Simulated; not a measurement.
Molecular dynamics of Cu3Si2Hg2Se8, charge -1

The input (input.yaml):

```yaml
crystal:
  lattice:
    - [8.205655, 0.0, 0.0]
    - [0.0, 6.929208, 0.0]
    - [0.0, 0.0, 6.716854]
  atoms:
    - { symbol: Si, position: [-0.00601049, 0.68235589, 0.01175147] }
    - { symbol: Si, position: [0.51289275, 0.32981412, 0.51875702] }
    - { symbol: Cu, position: [0.25006295, 0.85397899, 0.49437205] }
    - { symbol: Cu, position: [0.79209698, 0.13833367, 0.02514783] }
    - { symbol: Cu, position: [0.78099662, 0.83514195, 0.52798482] }
    - { symbol: Hg, position: [0.00259612, 0.34224818, 0.48913153] }
    - { symbol: Hg, position: [0.49682751, 0.66303288, 0.02673588] }
    - { symbol: Se, position: [-0.00128087, 0.36122147, 0.92328665] }
    - { symbol: Se, position: [0.50181009, 0.66033064, 0.43060025] }
    - { symbol: Se, position: [0.2078548, 0.8242605, 0.87518114] }
    - { symbol: Se, position: [0.2691694, 0.16982156, 0.34302529] }
    - { symbol: Se, position: [0.71927906, 0.15591632, 0.34909081] }
    - { symbol: Se, position: [0.76655412, 0.8366897, 0.86961029] }
    - { symbol: Se, position: [-0.00535988, 0.70655321, 0.36669807] }
    - { symbol: Se, position: [0.50853537, 0.30425519, 0.84586784] }
total_charge: -1
basis:
  ecutwfc: 500.0
kpoints:
  mp_grid: { grid: [2, 2, 2] }
hamiltonian:
  xc: r2scan
  dispersion: d3bj
scf:
  occupations: { method: fermi_dirac, width: 0.002 }
  lower_state_search: "off"
  max_iter: 76
md:
  timestep: 2
  n_steps: 110
  ensemble: nve
  temperature: 1440.0
  initial_velocities: maxwell_boltzmann
  seed: 353988
```

Command:

```bash
$ dft run input.yaml --threads 4 --pin off --max-ram 10240MiB --backend cpu --events-out ev --progress --plain --runs-dir out
```

It goes on from the last frame of an earlier run, with new velocities.

Output, in part (step lines):

```
md step     0: t =     0.00 fs  T =  1440.0 K  F+E_penalty+E_count = -92651.39501699 eV  E_kin = 2.605882 eV  conserved = -92648.78913541 eV  (16 SCF iters)
md step     1: t =     2.00 fs  T =  1403.8 K  F+E_penalty+E_count = -92651.32919477 eV  E_kin = 2.540343 eV  conserved = -92648.78885180 eV  (12 SCF iters)
md step     2: t =     4.00 fs  T =  1357.3 K  F+E_penalty+E_count = -92651.24466913 eV  E_kin = 2.456245 eV  conserved = -92648.78842461 eV  (12 SCF iters)
md step     3: t =     6.00 fs  T =  1304.4 K  F+E_penalty+E_count = -92651.14835484 eV  E_kin = 2.360449 eV  conserved = -92648.78790566 eV  (12 SCF iters)
md step     4: t =     8.00 fs  T =  1249.5 K  F+E_penalty+E_count = -92651.04852372 eV  E_kin = 2.261151 eV  conserved = -92648.78737226 eV  (12 SCF iters)
md step     5: t =    10.00 fs  T =  1197.3 K  F+E_penalty+E_count = -92650.95361507 eV  E_kin = 2.166702 eV  conserved = -92648.78691312 eV  (5 SCF iters)
md step     6: t =    12.00 fs  T =  1151.8 K  F+E_penalty+E_count = -92650.87089090 eV  E_kin = 2.084286 eV  conserved = -92648.78660498 eV  (4 SCF iters)
md step     7: t =    14.00 fs  T =  1115.6 K  F+E_penalty+E_count = -92650.80527941 eV  E_kin = 2.018790 eV  conserved = -92648.78648985 eV  (4 SCF iters)
[... lines left out ...]
md step   110: t =   220.00 fs  T =   857.5 K  F+E_penalty+E_count = -92650.33879604 eV  E_kin = 1.551851 eV  conserved = -92648.78694480 eV  (11 SCF iters)
```

The steps, from the saved trajectory:

| time (fs) | T (K) | potential energy less start (eV) | conserved less start (meV/atom) |
| --- | --- | --- | --- |
| 0.0 | 1440 | 0.000 | 0.00 |
| 6.0 | 1304 | 0.247 | 0.08 |
| 12.0 | 1152 | 0.524 | 0.17 |
| 18.0 | 1074 | 0.665 | 0.16 |
| 24.0 | 1066 | 0.679 | 0.10 |
| 30.0 | 1064 | 0.681 | 0.06 |
| 36.0 | 1024 | 0.753 | 0.06 |
| 42.0 | 950 | 0.888 | 0.11 |
| 48.0 | 894 | 0.991 | 0.15 |
| 54.0 | 892 | 0.993 | 0.14 |
| 60.0 | 929 | 0.926 | 0.12 |
| 66.0 | 981 | 0.833 | 0.11 |
| 72.0 | 1027 | 0.748 | 0.08 |
| 78.0 | 1042 | 0.721 | 0.07 |
| 84.0 | 1020 | 0.762 | 0.12 |
| 90.0 | 1011 | 0.780 | 0.16 |
| 96.0 | 1053 | 0.702 | 0.12 |
| 102.0 | 1108 | 0.602 | 0.07 |
| 108.0 | 1111 | 0.595 | 0.05 |
| 114.0 | 1043 | 0.720 | 0.08 |
| 120.0 | 927 | 0.930 | 0.12 |
| 126.0 | 820 | 1.125 | 0.17 |
| 132.0 | 775 | 1.206 | 0.19 |
| 138.0 | 807 | 1.148 | 0.15 |
| 144.0 | 878 | 1.018 | 0.11 |
| 150.0 | 945 | 0.897 | 0.10 |
| 156.0 | 988 | 0.820 | 0.10 |
| 162.0 | 1011 | 0.777 | 0.11 |
| 168.0 | 1031 | 0.742 | 0.12 |
| 174.0 | 1056 | 0.697 | 0.12 |
| 180.0 | 1083 | 0.647 | 0.11 |
| 186.0 | 1099 | 0.619 | 0.10 |
| 192.0 | 1089 | 0.636 | 0.09 |
| 198.0 | 1050 | 0.707 | 0.10 |
| 204.0 | 992 | 0.813 | 0.11 |
| 210.0 | 929 | 0.926 | 0.11 |
| 216.0 | 876 | 1.023 | 0.14 |

All steps were run. The conserved energy stayed within 0.19 meV per atom of its start (net change 0.15 meV per atom), so the integration is sound. A run of 0.22 ps of so small a system gives no equilibrium averages. The smearing is very narrow for this mesh. Limits of this set-up: charged cell in a uniform background, uncorrected.

Mean squared displacements from the first frame to the last, about the centre of mass: Si 0.05 Å², Cu 0.64 Å², Hg 0.47 Å², Se 0.12 Å².

Last frame:

```xyz
15
Lattice="8.2057 0.0000 0.0000 0.0000 6.9292 0.0000 0.0000 0.0000 6.7169" Properties=species:S:1:pos:R:3
Si -0.001 4.651 -0.093
Si 4.297 2.099 3.357
Cu 2.160 5.892 3.385
Cu 6.477 1.339 -0.050
Cu 5.217 6.295 3.707
Hg 0.378 2.797 3.737
Hg 3.790 4.141 -0.192
Se 0.245 2.459 6.288
Se 4.151 4.307 2.726
Se 1.523 5.883 5.545
Se 2.451 1.243 2.844
Se 6.131 1.139 2.431
Se 6.275 5.752 5.721
Se 0.038 4.745 2.213
Se 4.195 1.790 5.738
```

Run time: 27 min on 4 threads of Arm Neoverse V1, with other jobs on the host, peak memory 2.5 GiB.
